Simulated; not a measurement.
**As2H (quartet): one geometry, many settings at distance As1–As2 = 3.082 Å**

Aim: run As2H (quartet) at one geometry under a spread of methods and options, and see what each costs and gives.

The runs use an electronic-structure code, Gaussian basis; the settings change from run to run.

47 further runs of the same task are left out: 43 that didn't finish, 4 set aside as unsound or not needed.

### Step 1. The geometry

The geometry derives from a PBE0/def2-TZVP stationary point (not a proven minimum). One bond is set to the value named and the two fragments are kept rigid. No spin-orbit coupling is included. The filled d shell of As may be among the frozen orbitals whatever the setting's name suggests; the logs give the count.

3 atoms, charge 0, spin multiplicity 4.

Atoms are counted from 1 here; the program's logs count them from 0.

Bond lengths: As1–H3 1.530 Å.

### Step 2. CCSD/cc-pVDZ

The input, in.yaml:

```yaml
crystal:
  periodic: [false, false, false]
  atoms:
    - {symbol: As, position_ang: [0.000000, -0.528880, 0.999911]}
    - {symbol: As, position_ang: [0.000000, -0.469709, -2.081521]}
    - {symbol: H, position_ang: [0.000000, 0.998590, 1.081611]}
basis:
  gaussian: {orbitals: cc-pVDZ, fitting: {mean_field: def2-universal-jkfit}}
magnetization: {spin_polarized: false, initial_magnetization: 3}
hamiltonian: {xc: {name: PBE}}
correlation: {method: ccsd, electrons: outside_noble_gas}
```

Started as:

```console
$ dft run in.yaml --threads 1 --pin off --events-out ev --progress --plain --max-ram 2393MiB
```

What it wrote, cut to the lines that bear on the results:

```text
Functional definition: PBE
  name "PBE"
  cite "Perdew, Burke & Ernzerhof, Phys. Rev. Lett. 77, 3865 (1996) doi:10.1103/PhysRevLett.77.3865"
  parent pbe
[...]
550 factors; integrals over basis functions are off by at most 4.0e-1 eV
[...]
mean field -121676.46951920 eV, -4471.5277795572 hartree, gradient 2.0e-6 eV, S^2 3.750000; 5 other end points of the search recorded, 0 dependent functions left out
[...]
unrestricted determinant -121604.66682651 eV, -4468.8890792707 hartree, S^2 4.3619
28 core orbitals not correlated: weight in the atoms' cores, before any rotation towards them, 1.000 or more for the frozen orbitals, at most 0.000 for the correlated occupied ones
reference -121603.30072915 eV, -4468.8388761186 hartree; 7, 4 occupied and 24, 27 virtual orbitals, 550 factors
second order -4.61194711 eV of doubles, -0.37119578 eV of singles
cycle   1  -5.55079627 eV  change   -5.7e-1 eV  update   7.7e-2
[...]
cycle  18  -5.88512396 eV  change    5.0e-6 eV  update   3.1e-6
Total energy: -121609.18585311 eV, -4469.0551504351 hartree
```

It took 16 s on 1 thread of AMD EPYC, shared host.

From the report: correlation -5.8851 eV; T1 0.031; largest double amplitude 0.21. The orbitals are Kohn-Sham ones, so correlation energy and T1 don't compare with those on Hartree-Fock orbitals.

### Step 3. CASSCF(3,4)/6-31G

The input, in.yaml:

```yaml
crystal:
  periodic: [false, false, false]
  atoms:
    - {symbol: As, position_ang: [0.000000, -0.528880, 0.999911]}
    - {symbol: As, position_ang: [0.000000, -0.469709, -2.081521]}
    - {symbol: H, position_ang: [0.000000, 0.998590, 1.081611]}
basis:
  gaussian: {orbitals: 6-31G}
magnetization: {spin_polarized: false, initial_magnetization: 3}
correlation: {active_space: {window: {electrons: 3, orbitals: 4}}}
scf: {lower_state_search: light}
```

Launched as before.

What it wrote:

```text
Functional definition: HF
  name "HF"
  cite "Fock, Z. Phys. 61, 126 (1930) doi:10.1007/BF01340294"
  parent pbe
  exchange = exact_x
  correlation = 0
537 factors; integrals over basis functions are off by at most 5.6e-4 eV
mean field evaluation 1: about -121586.4408 eV, gradient 6.4e0 eV
mean field evaluation 2: about -121586.4558 eV, gradient 6.4e0 eV
mean field evaluation 4: about -121586.8560 eV, gradient 1.1e0 eV
mean field evaluation 8: about -121586.8602 eV, gradient 6.4e-4 eV
mean field evaluation 16: about -121585.7233 eV, gradient 1.4e0 eV
mean field evaluation 32: about -121586.7584 eV, gradient 9.2e-1 eV
mean field -121586.86016499 eV, -4468.2346965296 hartree, gradient 2.5e-6 eV, S^2 3.750000; 3 other end points of the search recorded, 0 dependent functions left out
reference -121586.86016499 eV, -4468.2346965296 hartree; 35, 32 occupied and 25, 28 virtual orbitals, 537 factors
state -121586.86016499 eV, -4468.2346965296 hartree
Total energy: -121586.86016499 eV, -4468.2346965296 hartree
```

Wall time 26 s (1 thread of AMD EPYC, shared host).

From the report: 4 determinants; active occupations 1.00, 1.00, 1.00, 0.00. With so small a space the active step adds no correlation: the energy is the mean field's.

### Step 4. CCSDT(Q)/cc-pVDZ

in.yaml: that of step 3 with these lines changed.

```diff
@@ -7,5 +7,5 @@
 basis:
-  gaussian: {orbitals: 6-31G}
+  gaussian: {orbitals: cc-pVDZ}
 magnetization: {spin_polarized: false, initial_magnetization: 3}
-correlation: {active_space: {window: {electrons: 3, orbitals: 4}}}
-scf: {lower_state_search: light}
+hamiltonian: {xc: {name: PBE}}
+correlation: {method: ccsdt_q, electrons: outside_noble_gas}
```

Same command.

What it wrote, cut to the lines that bear on the results:

```text
Functional definition: PBE
  name "PBE"
  cite "Perdew, Burke & Ernzerhof, Phys. Rev. Lett. 77, 3865 (1996) doi:10.1103/PhysRevLett.77.3865"
  parent pbe
[...]
1146 factors; integrals over basis functions are off by at most 1.9e-7 eV
[...]
mean field -121676.46680097 eV, -4471.5276796643 hartree, gradient 1.6e-6 eV, S^2 3.750000; 5 other end points of the search recorded, 0 dependent functions left out
[...]
unrestricted determinant -121604.66884030 eV, -4468.8891532761 hartree, S^2 4.3620
28 core orbitals not correlated: weight in the atoms' cores, before any rotation towards them, 1.000 or more for the frozen orbitals, at most 0.000 for the correlated occupied ones
reference -121603.30232349 eV, -4468.8389347095 hartree; 7, 4 occupied and 24, 27 virtual orbitals, 1146 factors
second order -4.61487292 eV of doubles, -0.37130067 eV of singles
cycle   1  -5.55261351 eV  change   -5.7e-1 eV  update   8.9e-2
[...]
cycle  26  -6.22689470 eV  change    1.0e-6 eV  update   7.8e-7
perturbative correction -0.02535787 eV, -0.0009318847 hartree
Total energy: -121609.55457606 eV, -4469.0687007535 hartree
```

Wall time 63 s (1 thread of AMD EPYC, shared host); peak memory 0.34 GiB.

From the report: correlation -6.2523 eV; T1 0.028; largest double amplitude 0.26. The orbitals are Kohn-Sham ones, so correlation energy and T1 don't compare with those on Hartree-Fock orbitals.

### Step 5. CASSCF(5,5)/cc-pVDZ

in.yaml: that of step 4 with these lines changed.

```diff
@@ -9,3 +9,4 @@
 magnetization: {spin_polarized: false, initial_magnetization: 3}
-hamiltonian: {xc: {name: PBE}}
-correlation: {method: ccsdt_q, electrons: outside_noble_gas}
+correlation: {active_space: {window: {electrons: 5, orbitals: 5}}}
+accuracy: high
+output: {forces: true}
```

The command is unchanged.

What it wrote, cut to the lines that bear on the results:

```text
Functional definition: HF
  name "HF"
  cite "Fock, Z. Phys. 61, 126 (1930) doi:10.1007/BF01340294"
  parent pbe
[...]
1129 factors; integrals over basis functions are off by at most 4.5e-9 eV
[...]
mean field -121604.04832375 eV, -4468.8663497133 hartree, gradient 6.2e-8 eV, S^2 3.750000; 3 other end points of the search recorded, 0 dependent functions left out
reference -121604.04832375 eV, -4468.8663497133 hartree; 35, 32 occupied and 24, 27 virtual orbitals, 1129 factors
state -121605.08585859 eV, -4468.9044784156 hartree
[...]
Total energy: -121605.08585859 eV, -4468.9044784156 hartree
Atom 0 at     0.000000    -0.528880     0.999911 Å, force     0.000000     0.155800    -0.667571 eV/Å
Atom 1 at     0.000000    -0.469709    -2.081521 Å, force    -0.000000     0.015454     0.736436 eV/Å
Atom 2 at     0.000000     0.998590     1.081611 Å, force     0.000000    -0.171254    -0.068865 eV/Å
Dipole moment:     0.000000     0.065973     0.000255 e Å
```

Wall time 21 s (1 thread of AMD EPYC, shared host).

From the report: 25 determinants; active occupations 1.72, 1.02, 1.00, 0.98, 0.28.

### Step 6. NEVPT2(3,5)/cc-pVDZ

in.yaml: that of step 5 with these lines changed.

```diff
@@ -9,4 +9,3 @@
 magnetization: {spin_polarized: false, initial_magnetization: 3}
-correlation: {active_space: {window: {electrons: 5, orbitals: 5}}}
-accuracy: high
+correlation: {method: sc_nevpt2, electrons: outside_noble_gas, active_space: {window: {electrons: 3, orbitals: 5}, states: [{multiplicity: 4, weights: [0.5, 1]}]}}
 output: {forces: true}
```

The command is unchanged.

What it wrote, cut to the lines that bear on the results:

```text
Functional definition: HF
  name "HF"
  cite "Fock, Z. Phys. 61, 126 (1930) doi:10.1007/BF01340294"
  parent pbe
[...]
1146 factors; integrals over basis functions are off by at most 1.9e-7 eV
[...]
mean field -121604.04832346 eV, -4468.8663497026 hartree, gradient 2.7e-6 eV, S^2 3.750000; 3 other end points of the search recorded, 0 dependent functions left out
reference -121604.04832346 eV, -4468.8663497026 hartree; 35, 32 occupied and 24, 27 virtual orbitals, 1146 factors
state -121603.64404737 eV, -4468.8514928303 hartree
state -121601.99169845 eV, -4468.7907701276 hartree
state -121603.64404737 eV, -4468.8514928303 hartree; corrected -121608.50595387 eV, -4469.0301645988 hartree
state -121601.99169845 eV, -4468.7907701276 hartree; corrected -121606.42614187 eV, -4468.9537329175 hartree
[...]
Total energy: -121607.11941254 eV, -4468.9792101446 hartree
Atom 0 at     0.000000    -0.528880     0.999911 Å, force     0.000000     0.022056    -0.422833 eV/Å
Atom 1 at     0.000000    -0.469709    -2.081521 Å, force    -0.000000     0.020995     0.486329 eV/Å
Atom 2 at     0.000000     0.998590     1.081611 Å, force    -0.000000    -0.043051    -0.063497 eV/Å
Dipole moment:     0.000000     0.061467     0.151120 e Å
```

It took 42 s on 1 thread of AMD EPYC, shared host; peak memory 0.29 GiB.


### Step 7. All runs side by side

```
                                       level         correlated  functions   energy (eV)  time
              CCSD/cc-pVDZ (on PBE orbitals)  outside noble gas         59  -121609.1859  16 s
                           CASSCF(3,4)/6-31G                            60  -121586.8602  26 s
          CCSDT(Q)/cc-pVDZ (on PBE orbitals)  outside noble gas         59  -121609.5546  63 s
                         CASSCF(5,5)/cc-pVDZ                            59  -121605.0859  21 s
NEVPT2(3,5)/cc-pVDZ (mean of several states)  outside noble gas         59  -121607.1194  42 s
```

### Step 8. Summary of results

| quantity | value |
| --- | --- |
| runs | 5 |
| quickest | CCSD/cc-pVDZ (on PBE orbitals), 16 s |
| slowest | CCSDT(Q)/cc-pVDZ (on PBE orbitals), 63 s |

Total energies in different bases, with other cores or another treatment of relativity can't be set against each other. CCSDT(Q)/cc-pVDZ (on PBE orbitals) took 4 times as long as CCSD/cc-pVDZ (on PBE orbitals); the jobs differ in more than the method.
